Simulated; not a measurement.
# AlRu: a test of stability by relaxation and further scans

The task, for AlRu: break the symmetry and see whether a relaxation comes back.

Program: an electronic-structure code. Level of theory: DFT PBE, scalar-relativistic, plane waves, PAW. These are calculated values, not measurements.

1 further run of the same task is left out (set aside as unsound or not needed).

## (1) The starting structure

It takes space group Pm-3m (No. 221, cubic). Conventional cell: a = 3.004 Å, b = 3.004 Å, c = 3.004 Å, α = 90.00°, β = 90.00°, γ = 90.00°. Around Al (site symmetry m-3m) lie 8 Ru at 2.60 Å. Ru (site symmetry m-3m) has 8 Al at 2.60 Å as nearest neighbours.

Coordinates:

```
CELL_PARAMETERS angstrom
3.00408 0.00000 0.00000
0.00000 3.00408 0.00000
0.00000 0.00000 3.00408
ATOMIC_POSITIONS crystal
Al 0.00000 0.00000 0.00000
Ru 0.50000 0.50000 0.50000
```

It is the result of an earlier relaxation at this level (volume 13.56 Å³/atom; gap on the mesh: none (metal)).

## (2) The reference: the undisturbed cell on the scan's mesh

File input.yaml:

```yaml
crystal:
  lattice:
    - [3.0040847247, 0.0, 0.0]
    - [0.0, 3.0040847247, 0.0]
    - [0.0, 0.0, 3.0040847247]
  atoms:
    - { symbol: Al, position: [0.0, 0.0, 0.0] }
    - { symbol: Ru, position: [0.5, 0.5, 0.5] }
basis:
  ecutwfc: 420
kpoints:
  mp_grid: { grid: [12, 12, 12] }
hamiltonian:
  xc: pbe
scf:
  occupations: { method: gaussian, width: 0.15 }
output:
  forces: true
  stress: true
  eigenvalues: true
```

Run with:

```
dft run input.yaml --threads 1 --pin off --max-ram 2560MiB --backend cpu --events-out ev --progress --plain --runs-dir out
```

The program printed (excerpt; [...] marks lines left out):

```text
Warning: RAYON_NUM_THREADS=1 ignored (pool sized by the plan → 1); use --threads N
[...]
Pseudopotentials: kind: paw
Pseudopotential: Al, paw, valence charge 3, recommended cutoff 420 eV (normal), Al.paw
Pseudopotential: Ru, paw, valence charge 16, recommended cutoff 420 eV (normal), Ru.paw
Functional definition: PBE
[...]
Crystal: 2 atoms, lattice volume = 27.110 Å³
Basis set: ecut = 420 eV, 515 PW (Γ), exchange–correlation on 48×48×48 points (8 copies of the dense FFT grid, shifted against one another)
Bands: 14, of which v1, the nominal top of the filled ones, is band 10 counted from 1 (9 counted from 0)
Symmetry: 48 space group operations
Space group: Pm-3m (ITA 221), of the structure as read, at distance tolerance 3.0e-5 Å
[...]
SCF converged after 6 iterations
Free energy (F): -6417.482054 eV
[...]
E sigma→0 (E₀):  -6417.473794 eV
Entropy (-TS):   -0.016522 eV (-8.261 meV/atom)
Fermi energy:    15.860582 eV
[...]
--- Forces (eV/Å), atoms counted from 1 ---
  atom   1  Al    -0.00000000     0.00000000     0.00000000
  atom   2  Ru     0.00000000     0.00000000     0.00000000
[...]
--- Stress (GPa, compression-positive) ---
       -0.104658       0.000000       0.000000
        0.000000      -0.104658       0.000000
        0.000000       0.000000      -0.104658
  P = ⅓ Tr σ = -0.1047 GPa (-1.047 kbar)
--- Band table (eV; the first three rows and the last of 84) ---
  k-point 0: bands = ["-55.9229", "-25.8746", "-25.8746", "-25.8746", "6.2856", "12.3739", "12.3739", "16.0439", "16.0439", "16.0439", "21.8942", "21.8942", "21.8942", "26.7298"]
[...]
```

Run time: 3.8 s. Hardware: 1 thread of Intel Xeon at 2.50GHz (Skylake/Cascade Lake), shared host; peak memory 0.33 GiB.

Reference values: F = -6417.4821 eV; pressure -0.10 GPa; largest force 0.000 eV/Å; gap on the mesh none (metal).

## (3) Breaking the symmetry

All atoms moved at random, sigma 0.4 Å a component, cell strained at random, sigma 0.01. Displacements in the unstrained cell, with the mean shift removed:

```
atom  ux (Å)  uy (Å)  uz (Å)
 Al1   0.167   0.171  -0.383
 Ru2  -0.167  -0.171   0.383
```

Strain (xx, yy, zz, yz, xz, xy; engineering shear): (-0.0054, 0.0019, -0.0007, 0.0132, -0.0052, 0.0152).

## (4) The disturbed cell, one point

File input.yaml:

```yaml
crystal:
  lattice:
    - [2.9878160756, 0.0228650776, -0.0077376987]
    - [0.0228650776, 3.0098627912, 0.0198863244]
    - [-0.0077376987, 0.0198863244, 3.002075062]
  atoms:
    - { symbol: Al, position: [0.0554233016, 0.057024773, -0.1274970239] }
    - { symbol: Ru, position: [0.4445766984, 0.442975227, 0.6274970239] }
basis:
  ecutwfc: 420
kpoints:
  mp_grid: { grid: [12, 12, 12] }
hamiltonian:
  xc: pbe
scf:
  occupations: { method: gaussian, width: 0.15 }
output:
  forces: true
  stress: true
  eigenvalues: true
```

Run with:

```
dft run input.yaml --threads 1 --pin off --max-ram 2560MiB --backend cpu --events-out ev --progress --plain --runs-dir out
```

The program printed (excerpt; [...] marks lines left out):

```text
Warning: RAYON_NUM_THREADS=1 ignored (pool sized by the plan → 1); use --threads N
[...]
[... 4 set-up lines as earlier in the session ...]
[...]
Crystal: 2 atoms, lattice volume = 26.994 Å³
[...]
  atom   2  Ru     9.81291809    10.29360094    -9.07841072
[...]
--- Stress (GPa, compression-positive) ---
       91.959477      48.847617     -42.470561
       48.847622      88.459562     -44.404581
      -42.470535     -44.404551      27.142023
  P = ⅓ Tr σ = 69.1870 GPa (691.870 kbar)
--- Band table (eV; the first three rows and the last of 868) ---
  k-point 0: bands = ["-55.8939", "-26.2412", "-25.9465", "-25.7593", "6.6084", "11.2092", "11.9267", "14.7863", "15.8021", "15.8552", "22.2115", "22.5889", "24.2228", "26.3619"]
[...]
```

Wall time 49 s (1 thread of Intel Xeon at 2.50GHz (Skylake/Cascade Lake), shared host); peak memory 0.66 GiB.

[end of part 1 of 4]
